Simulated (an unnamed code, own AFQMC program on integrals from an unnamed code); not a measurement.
# MnSi+ (triplet): AFQMC on the coupled-cluster ladder, def2-SVP

How near does AFQMC come to the top of the ladder for MnSi+ (triplet)?

Program: unnamed code, Gaussian basis, and an in-house AFQMC program on its integrals; all values are calculated. Level of theory: def2-SVP, frozen cores. These are calculated values, not measurements.

To be run: PBE (unrestricted); r2SCAN (unrestricted); PBE0 (unrestricted); B3LYP (unrestricted); wB97M-V (unrestricted); B2PLYP (unrestricted); CCSD(T) on UHF; CCSDT(Q) on UHF; CCSD(T) on UHF; CCSD(T) on UHF; Phaseless AFQMC, single-determinant trial on UHF; Free-projection AFQMC, CISD trial on UHF; Phaseless AFQMC, CISD trial on ROHF; Free-projection AFQMC, CISD trial on ROHF.

8 further runs of the same task are left out: 1 for a known fault of the program, 7 that didn't finish.

## Step 1: The system

The geometry is a PBE0/def2-TZVP stationary point (not a proven minimum) of the parent state, kept for this charge and spin.

2 atoms, charge 1, spin multiplicity 3.

Atoms are counted from 1 here; the program's logs count them from 0.

Bond lengths: Mn1–Si2 2.048 Å.

## Step 2: PBE (unrestricted)

Contents of in.yaml:

```yaml
crystal:
  periodic: [false, false, false]
  atoms:
    - {symbol: Mn, position_ang: [0.000000, 0.000000, 0.000000]}
    - {symbol: Si, position_ang: [0.000000, 0.000000, 2.047600]}
basis:
  gaussian: {orbitals: def2-SVP}
total_charge: 1
magnetization: {spin_polarized: true, initial_magnetization: 2}
hamiltonian: {xc: {name: PBE}}
output: {orbitals: {seedname: orbitals}}
```

Launch:

```
> dft run in.yaml --threads 1 --pin off --events-out ev --progress --plain --max-ram 1843MiB
```

What it wrote:

```text
Functional definition: PBE
  name "PBE"
  cite "Perdew, Burke & Ernzerhof, Phys. Rev. Lett. 77, 3865 (1996) doi:10.1103/PhysRevLett.77.3865"
  parent pbe
  parameter kappa = 0.804
  parameter beta = 0.06672455060314922
  exchange = pbe_x(kappa = kappa, mu = beta*pi^2/3)
  correlation = pbe_c(beta = beta)
623 factors; their error is unknown
mean field evaluation 1: about -39046.4730 eV, gradient 1.6e2 eV
mean field evaluation 2: about -37728.0852 eV, gradient 5.5e2 eV
mean field evaluation 4: about -39121.6517 eV, gradient 8.9e1 eV
mean field evaluation 8: about -39121.6519 eV, gradient 8.9e1 eV
mean field evaluation 16: about -39170.8202 eV, gradient 3.2e0 eV
mean field evaluation 32: about -39126.6912 eV, gradient 1.2e2 eV
mean field evaluation 64: about -39169.4717 eV, gradient 5.0e-1 eV
mean field evaluation 96: about -39169.8721 eV, gradient 1.9e0 eV
mean field evaluation 128: about -39168.4025 eV, gradient 3.1e-2 eV
mean field evaluation 160: about -39165.3926 eV, gradient 2.6e0 eV
mean field evaluation 192: about -39168.0341 eV, gradient 8.0e-1 eV
mean field evaluation 224: about -39170.2921 eV, gradient 2.3e0 eV
mean field evaluation 256: about -39170.8700 eV, gradient 6.4e-6 eV
mean field -39170.86995984 eV, -1439.5029200549 hartree, gradient 7.3e-6 eV, S^2 3.375187; 14 other end points of the search recorded, 0 dependent functions left out
reference -39170.86999865 eV, -1439.5029214813 hartree; 20, 18 occupied and 29, 31 virtual orbitals, 623 factors
Total energy: -39170.86999865 eV, -1439.5029214813 hartree
```

It took 25 s on 1 thread of Arm Neoverse V1, shared host; peak memory 0.31 GiB.

From the report: ⟨S²⟩ of the determinant 3.375 (pure triplet: 2.00). The determinant is far from a pure spin state, so its energy mixes those of several spin states (harmless only where they are near-degenerate, as at dissociation).

## Step 3: r2SCAN (unrestricted)

in.yaml, as its differences from that of step 2:

```diff
@@ -9,3 +9,2 @@
 magnetization: {spin_polarized: true, initial_magnetization: 2}
-hamiltonian: {xc: {name: PBE}}
-output: {orbitals: {seedname: orbitals}}
+hamiltonian: {xc: {name: r2SCAN}}
```

Same command.

What it wrote, shortened:

```text
Functional definition: r2SCAN
  name "r2SCAN"
  cite "Furness, Kaplan, Ning, Perdew & Sun, J. Phys. Chem. Lett. 11, 8208 (2020) doi:10.1021/acs.jpclett.0c02405"
  cite "Furness, Kaplan, Ning, Perdew & Sun, J. Phys. Chem. Lett. 11, 9248 (2020) doi:10.1021/acs.jpclett.0c03077"
  parent r2scan
[...]
623 factors; their error is unknown
[...]
mean field -39179.94072057 eV, -1439.8362643633 hartree, gradient 2.6e-5 eV, S^2 3.774948; 8 other end points of the search recorded, 0 dependent functions left out
reference -39179.94073689 eV, -1439.8362649629 hartree; 20, 18 occupied and 29, 31 virtual orbitals, 623 factors
Total energy: -39179.94073689 eV, -1439.8362649629 hartree
```

Run time: 33 s. Hardware: 1 thread of Arm Neoverse V1, shared host; peak memory 0.31 GiB.

From the report: ⟨S²⟩ of the determinant 3.775 (pure triplet: 2.00). The determinant is far from a pure spin state, so its energy mixes those of several spin states (harmless only where they are near-degenerate, as at dissociation).

## Step 4: PBE0 (unrestricted)

in.yaml, as its differences from that of step 3:

```diff
@@ -9,2 +9,3 @@
 magnetization: {spin_polarized: true, initial_magnetization: 2}
-hamiltonian: {xc: {name: r2SCAN}}
+hamiltonian: {xc: {name: PBE0}}
+output: {orbitals: {seedname: orbitals}}
```

Same command.

What it wrote, shortened:

```text
Functional definition: PBE0
  name "PBE0"
  cite "Adamo & Barone, J. Chem. Phys. 110, 6158 (1999) doi:10.1063/1.478522"
  cite "Perdew, Burke & Ernzerhof, Phys. Rev. Lett. 77, 3865 (1996) doi:10.1103/PhysRevLett.77.3865"
  parent pbe
[...]
519 factors; integrals over basis functions are off by at most 6.0e-4 eV
[...]
mean field -39171.85775039 eV, -1439.5392206879 hartree, gradient 2.2e-5 eV, S^2 3.972345; 8 other end points of the search recorded, 0 dependent functions left out
reference -39171.85777730 eV, -1439.5392216768 hartree; 20, 18 occupied and 29, 31 virtual orbitals, 519 factors
Total energy: -39171.85777730 eV, -1439.5392216768 hartree
```

It took 14 s on 1 thread of Arm Neoverse V1, shared host; peak memory 0.31 GiB.

From the report: ⟨S²⟩ of the determinant 3.972 (pure triplet: 2.00). The determinant is far from a pure spin state, so its energy mixes those of several spin states (harmless only where they are near-degenerate, as at dissociation).

## Step 5: B3LYP (unrestricted)

in.yaml, as its differences from that of step 4:

```diff
@@ -9,3 +9,2 @@
 magnetization: {spin_polarized: true, initial_magnetization: 2}
-hamiltonian: {xc: {name: PBE0}}
-output: {orbitals: {seedname: orbitals}}
+hamiltonian: {xc: {name: B3LYP}}
```

The command is unchanged.

What it wrote, shortened:

```text
Functional definition: B3LYP
  name "B3LYP"
  cite "Stephens, Devlin, Chabalowski & Frisch, J. Phys. Chem. 98, 11623 (1994) doi:10.1021/j100096a001"
  cite "Becke, Phys. Rev. A 38, 3098 (1988) doi:10.1103/PhysRevA.38.3098"
  cite "Lee, Yang & Parr, Phys. Rev. B 37, 785 (1988) doi:10.1103/PhysRevB.37.785"
  cite "Vosko, Wilk & Nusair, Can. J. Phys. 58, 1200 (1980) doi:10.1139/p80-159"
[...]
519 factors; integrals over basis functions are off by at most 6.0e-4 eV
[...]
mean field -39182.15428554 eV, -1439.9176113754 hartree, gradient 2.1e-5 eV, S^2 3.781214; 12 other end points of the search recorded, 0 dependent functions left out
reference -39182.15447182 eV, -1439.9176182214 hartree; 20, 18 occupied and 29, 31 virtual orbitals, 519 factors
Total energy: -39182.15447182 eV, -1439.9176182214 hartree
```

It took 18 s on 1 thread of Arm Neoverse V1, shared host; peak memory 0.31 GiB.

From the report: ⟨S²⟩ of the determinant 3.781 (pure triplet: 2.00). The determinant is far from a pure spin state, so its energy mixes those of several spin states (harmless only where they are near-degenerate, as at dissociation).

## Step 6: wB97M-V (unrestricted)

in.yaml, as its differences from that of step 5:

```diff
@@ -9,2 +9,3 @@
 magnetization: {spin_polarized: true, initial_magnetization: 2}
-hamiltonian: {xc: {name: B3LYP}}
+hamiltonian: {xc: {name: wB97M-V}}
+output: {orbitals: {seedname: orbitals}}
```

The command is unchanged.

What it wrote, shortened:

```text
Functional definition: wB97M-V
  name "wB97M-V"
  cite "Mardirossian & Head-Gordon, J. Chem. Phys. 144, 214110 (2016) doi:10.1063/1.4952647"
  cite "Becke, J. Chem. Phys. 107, 8554 (1997) doi:10.1063/1.475007"
  cite "Vydrov & Van Voorhis, J. Chem. Phys. 133, 244103 (2010) doi:10.1063/1.3521275"
  # Of w^i u^j: cxij and so on, Table III.
[...]
  gx(w, u) = 1 - cx + cx01*u + cx10*w
  gss(w, u) = css00 + css04*u^4 + css10*w + css20*w^2 + css43*w^4*u^3
  gos(w, u) = cos00 + cos10*w + (cos20 + cos21*u)*w^2 + (cos60 + cos61*u)*w^6
[...]
      + integral(e_c_pw_mod_opposite_spin*gos(b97_w_opposite, b97_u_opposite)) + vv10(b, c)
519 factors; integrals over basis functions are off by at most 6.0e-4 eV
120 factors; integrals over basis functions are off by at most 8.5e-5 eV
[...]
mean field -39178.45617159 eV, -1439.7817081944 hartree, gradient 2.0e-5 eV, S^2 3.945955; 7 other end points of the search recorded, 0 dependent functions left out
reference -39178.45620846 eV, -1439.7817095494 hartree; 20, 18 occupied and 29, 31 virtual orbitals, 519 factors
Total energy: -39178.45620846 eV, -1439.7817095494 hartree
```

Run time: 47 s. Hardware: 1 thread of Arm Neoverse V1, shared host; peak memory 0.31 GiB.

From the report: ⟨S²⟩ of the determinant 3.946 (pure triplet: 2.00). The determinant is far from a pure spin state, so its energy mixes those of several spin states (harmless only where they are near-degenerate, as at dissociation).

## Step 7: B2PLYP (unrestricted)

in.yaml, as its differences from that of step 6:

```diff
@@ -9,3 +9,3 @@
 magnetization: {spin_polarized: true, initial_magnetization: 2}
-hamiltonian: {xc: {name: wB97M-V}}
-output: {orbitals: {seedname: orbitals}}
+hamiltonian: {xc: {name: B2PLYP}}
+correlation: {electrons: outside_noble_gas}
```

The command is unchanged.

What it wrote, shortened:

```text
Functional definition: B2PLYP
  name "B2PLYP"
  cite "Grimme, J. Chem. Phys. 124, 034108 (2006) doi:10.1063/1.2148954"
  cite "Becke, Phys. Rev. A 38, 3098 (1988) doi:10.1103/PhysRevA.38.3098"
  cite "Lee, Yang & Parr, Phys. Rev. B 37, 785 (1988) doi:10.1103/PhysRevB.37.785"
[...]
519 factors; integrals over basis functions are off by at most 6.0e-4 eV
[...]
mean field -39168.09416862 eV, -1439.4009116091 hartree, gradient 4.1e-6 eV, S^2 4.371883; 5 other end points of the search recorded, 0 dependent functions left out
14 core orbitals not correlated: weight in the atoms' cores, before any rotation towards them, 0.999 or more for the frozen orbitals, at most 0.000 for the correlated occupied ones
reference -39168.09428519 eV, -1439.4009158927 hartree; 6, 4 occupied and 29, 31 virtual orbitals, 519 factors
second order -5.80856975 eV of doubles, -0.00000000 eV of singles
Total energy: -39169.66259902 eV, -1439.4585503631 hartree
```

Run time: 13 s. Hardware: 1 thread of Arm Neoverse V1, shared host; peak memory 0.31 GiB.

From the report: ⟨S²⟩ of the determinant 4.372 (pure triplet: 2.00). The determinant is far from a pure spin state, so its energy mixes those of several spin states (harmless only where they are near-degenerate, as at dissociation).

## Step 8: CCSD(T) on UHF

in.yaml, as its differences from that of step 7:

```diff
@@ -9,3 +9,2 @@
 magnetization: {spin_polarized: true, initial_magnetization: 2}
-hamiltonian: {xc: {name: B2PLYP}}
-correlation: {electrons: outside_noble_gas}
+correlation: {method: ccsd_t, electrons: outside_noble_gas, hamiltonian_folder: ham}
```

The command is unchanged.

What it wrote, shortened:

```text
Functional definition: HF
  name "HF"
  cite "Fock, Z. Phys. 61, 126 (1930) doi:10.1007/BF01340294"
  parent pbe
[...]
519 factors; integrals over basis functions are off by at most 6.0e-4 eV
[...]
mean field -39134.91050207 eV, -1438.1814343560 hartree, gradient 1.5e-6 eV, S^2 4.760716; 8 other end points of the search recorded, 0 dependent functions left out
determinant -39134.91050207 eV, -1438.1814343560 hartree, with singles and doubles -39139.32651786 eV, -1438.3437199428 hartree
determinant -39132.82787028 eV, -1438.1048990492 hartree, with singles and doubles -39137.60408198 eV, -1438.2804215920 hartree
determinant -39131.58814735 eV, -1438.0593400721 hartree, with singles and doubles -39136.64613234 eV, -1438.2452175919 hartree
determinant -39131.55921367 eV, -1438.0582767789 hartree, with singles and doubles -39137.09864098 eV, -1438.2618469779 hartree
14 core orbitals not correlated: weight in the atoms' cores, before any rotation towards them, 0.999 or more for the frozen orbitals, at most 0.000 for the correlated occupied ones
reference -39134.91050207 eV, -1438.1814343560 hartree; 6, 4 occupied and 29, 31 virtual orbitals, 519 factors
second order -3.41482243 eV of doubles, -0.00000000 eV of singles
cycle   1  -4.42091986 eV  change   -4.9e-3 eV  update   8.9e-3
[...]
cycle  20  -4.48544275 eV  change    3.3e-6 eV  update   2.4e-6
perturbative correction -0.23620630 eV, -0.0086804213 hartree
Total energy: -39139.63215112 eV, -1438.3549517581 hartree
```

Wall time 13 s (1 thread of Arm Neoverse V1, shared host); peak memory 0.31 GiB.

From the report: ⟨S²⟩ of the determinant 4.761 (pure triplet: 2.00); correlation -4.7216 eV; T1 0.086; largest double amplitude 0.07. The determinant is far from a pure spin state, so its energy mixes those of several spin states (harmless only where they are near-degenerate, as at dissociation).

This run also writes the integrals to the folder ham.

## Step 9: CCSDT(Q) on UHF

in.yaml, as its differences from that of step 8:

```diff
@@ -9,2 +9,2 @@
 magnetization: {spin_polarized: true, initial_magnetization: 2}
-correlation: {method: ccsd_t, electrons: outside_noble_gas, hamiltonian_folder: ham}
+correlation: {method: ccsdt_q, electrons: outside_noble_gas}
```

Launched as before.

What it wrote, shortened:

```text
Functional definition: HF
  name "HF"
  cite "Fock, Z. Phys. 61, 126 (1930) doi:10.1007/BF01340294"
  parent pbe
[...]
865 factors; integrals over basis functions are off by at most 2.3e-7 eV
[...]
mean field -39134.91053501 eV, -1438.1814355666 hartree, gradient 2.2e-6 eV, S^2 4.760715; 8 other end points of the search recorded, 0 dependent functions left out
determinant -39134.91053501 eV, -1438.1814355666 hartree, with singles and doubles -39139.32656284 eV, -1438.3437215960 hartree
determinant -39132.82790509 eV, -1438.1049003288 hartree, with singles and doubles -39137.60413023 eV, -1438.2804233651 hartree
determinant -39131.58818880 eV, -1438.0593415954 hartree, with singles and doubles -39136.64619764 eV, -1438.2452199919 hartree
determinant -39131.55926900 eV, -1438.0582788123 hartree, with singles and doubles -39137.09870577 eV, -1438.2618493587 hartree
14 core orbitals not correlated: weight in the atoms' cores, before any rotation towards them, 0.999 or more for the frozen orbitals, at most 0.000 for the correlated occupied ones
reference -39134.91053501 eV, -1438.1814355666 hartree; 6, 4 occupied and 29, 31 virtual orbitals, 865 factors
second order -3.41483201 eV of doubles, -0.00000000 eV of singles
cycle   1  -3.81104137 eV  change   -4.0e-1 eV  update   1.0e-1
[...]
cycle  59  -4.82322624 eV  change   -1.5e-7 eV  update   1.2e-7
perturbative correction -0.05239567 eV, -0.0019255052 hartree
Total energy: -39139.78615692 eV, -1438.3606113669 hartree
```

It took 41 s on 1 thread of Arm Neoverse V1, shared host; peak memory 0.31 GiB.

From the report: ⟨S²⟩ of the determinant 4.761 (pure triplet: 2.00); correlation -4.8756 eV; T1 0.105; largest double amplitude 0.13. The determinant is far from a pure spin state, so its energy mixes those of several spin states (harmless only where they are near-degenerate, as at dissociation).

## Step 10: CCSD(T) on UHF

Contents of in.yaml:

```yaml
crystal:
  periodic: [false, false, false]
  atoms:
    - {symbol: Mn, position_ang: [0.000000, 0.000000, 0.000000]}
    - {symbol: Si, position_ang: [0.000000, 0.000000, 2.047600]}
basis:
  gaussian: {orbitals: def2-TZVPP}
total_charge: 1
magnetization: {spin_polarized: true, initial_magnetization: 2}
correlation: {method: ccsd_t, electrons: outside_noble_gas}
```

Launched as before.

What it wrote, shortened:

```text
Functional definition: HF
  name "HF"
  cite "Fock, Z. Phys. 61, 126 (1930) doi:10.1007/BF01340294"
  parent pbe
[...]
706 factors; integrals over basis functions are off by at most 1.1e-3 eV
[...]
mean field -39141.74791297 eV, -1438.4327045721 hartree, gradient 4.4e-6 eV, S^2 4.737391; 17 other end points of the search recorded, 0 dependent functions left out
determinant -39141.74791297 eV, -1438.4327045721 hartree, with singles and doubles -39147.66668644 eV, -1438.6502154852 hartree
determinant -39139.69293877 eV, -1438.3571856630 hartree, with singles and doubles -39145.98484552 eV, -1438.5884089715 hartree
determinant -39139.12434841 eV, -1438.3362903527 hartree, with singles and doubles -39146.59740232 eV, -1438.6109200184 hartree
determinant -39139.11341588 eV, -1438.3358885896 hartree, with singles and doubles -39146.77729917 eV, -1438.6175311058 hartree
determinant -39138.58602434 eV, -1438.3165073080 hartree, with singles and doubles -39145.70332578 eV, -1438.5780633118 hartree
determinant -39138.35700651 eV, -1438.3080910579 hartree, with singles and doubles -39145.67774569 eV, -1438.5771232608 hartree
determinant -39138.19451231 eV, -1438.3021195064 hartree, with singles and doubles -39145.58938826 eV, -1438.5738761852 hartree
14 core orbitals not correlated: weight in the atoms' cores, before any rotation towards them, 0.999 or more for the frozen orbitals, at most 0.000 for the correlated occupied ones
reference -39141.74791297 eV, -1438.4327045721 hartree; 6, 4 occupied and 86, 88 virtual orbitals, 706 factors
second order -5.03669691 eV of doubles, -0.00000000 eV of singles
cycle   1  -5.91887223 eV  change   -5.9e-1 eV  update   4.3e-2
[...]
cycle  22  -6.16305494 eV  change    7.2e-6 eV  update   4.5e-6
perturbative correction -0.39347871 eV, -0.0144600760 hartree
Total energy: -39148.30444663 eV, -1438.6736527399 hartree
```

Wall time 1.8 min (1 thread of Arm Neoverse V1, shared host); peak memory 0.47 GiB.

From the report: ⟨S²⟩ of the determinant 4.737 (pure triplet: 2.00); correlation -6.5565 eV; T1 0.096; largest double amplitude 0.06. The determinant is far from a pure spin state, so its energy mixes those of several spin states (harmless only where they are near-degenerate, as at dissociation).

## Step 11: CCSD(T) on UHF

in.yaml, as its differences from that of step 10:

```diff
@@ -6,3 +6,3 @@
 basis:
-  gaussian: {orbitals: def2-TZVPP}
+  gaussian: {orbitals: "def2-QZVPP.json"}
 total_charge: 1
```

The command is unchanged.

What it wrote, shortened:

```text
Functional definition: HF
  name "HF"
  cite "Fock, Z. Phys. 61, 126 (1930) doi:10.1007/BF01340294"
  parent pbe
[...]
1103 factors; integrals over basis functions are off by at most 1.0e-3 eV
[...]
mean field -39142.58671031 eV, -1438.4635298059 hartree, gradient 1.8e-6 eV, S^2 4.739380; 15 other end points of the search recorded, 0 dependent functions left out
determinant -39142.58671031 eV, -1438.4635298059 hartree, with singles and doubles -39148.87290746 eV, -1438.6945432900 hartree
determinant -39140.53502654 eV, -1438.3881318178 hartree, with singles and doubles -39147.18212325 eV, -1438.6324081163 hartree
determinant -39139.98643091 eV, -1438.3679713002 hartree, with singles and doubles -39147.81591793 eV, -1438.6556996414 hartree
determinant -39139.97105364 eV, -1438.3674061962 hartree, with singles and doubles -39147.99649825 eV, -1438.6623358455 hartree
[...]
determinant -39139.21523838 eV, -1438.3396304974 hartree, with singles and doubles -39146.91603982 eV, -1438.6226297308 hartree
determinant -39139.05410654 eV, -1438.3337090115 hartree, with singles and doubles -39146.83779121 eV, -1438.6197541474 hartree
determinant -39137.93866661 eV, -1438.2927173505 hartree, with singles and doubles -39145.52393527 eV, -1438.5714708319 hartree
14 core orbitals not correlated: weight in the atoms' cores, before any rotation towards them, 0.999 or more for the frozen orbitals, at most 0.000 for the correlated occupied ones
reference -39142.58671031 eV, -1438.4635298059 hartree; 6, 4 occupied and 150, 152 virtual orbitals, 1103 factors
second order -5.39016390 eV of doubles, -0.00000000 eV of singles
cycle   1  -6.22519344 eV  change   -7.2e-1 eV  update   4.4e-2
[...]
cycle  25  -6.47378913 eV  change    3.2e-6 eV  update   1.8e-6
perturbative correction -0.43903338 eV, -0.0161341790 hartree
Total energy: -39149.49953282 eV, -1438.7175713472 hartree
```

Wall time 5.6 min (1 thread of Arm Neoverse V1, shared host); peak memory 1.5 GiB.

From the report: ⟨S²⟩ of the determinant 4.739 (pure triplet: 2.00); correlation -6.9128 eV; T1 0.097; largest double amplitude 0.06. The determinant is far from a pure spin state, so its energy mixes those of several spin states (harmless only where they are near-degenerate, as at dissociation).

[end of part 1 of 2]
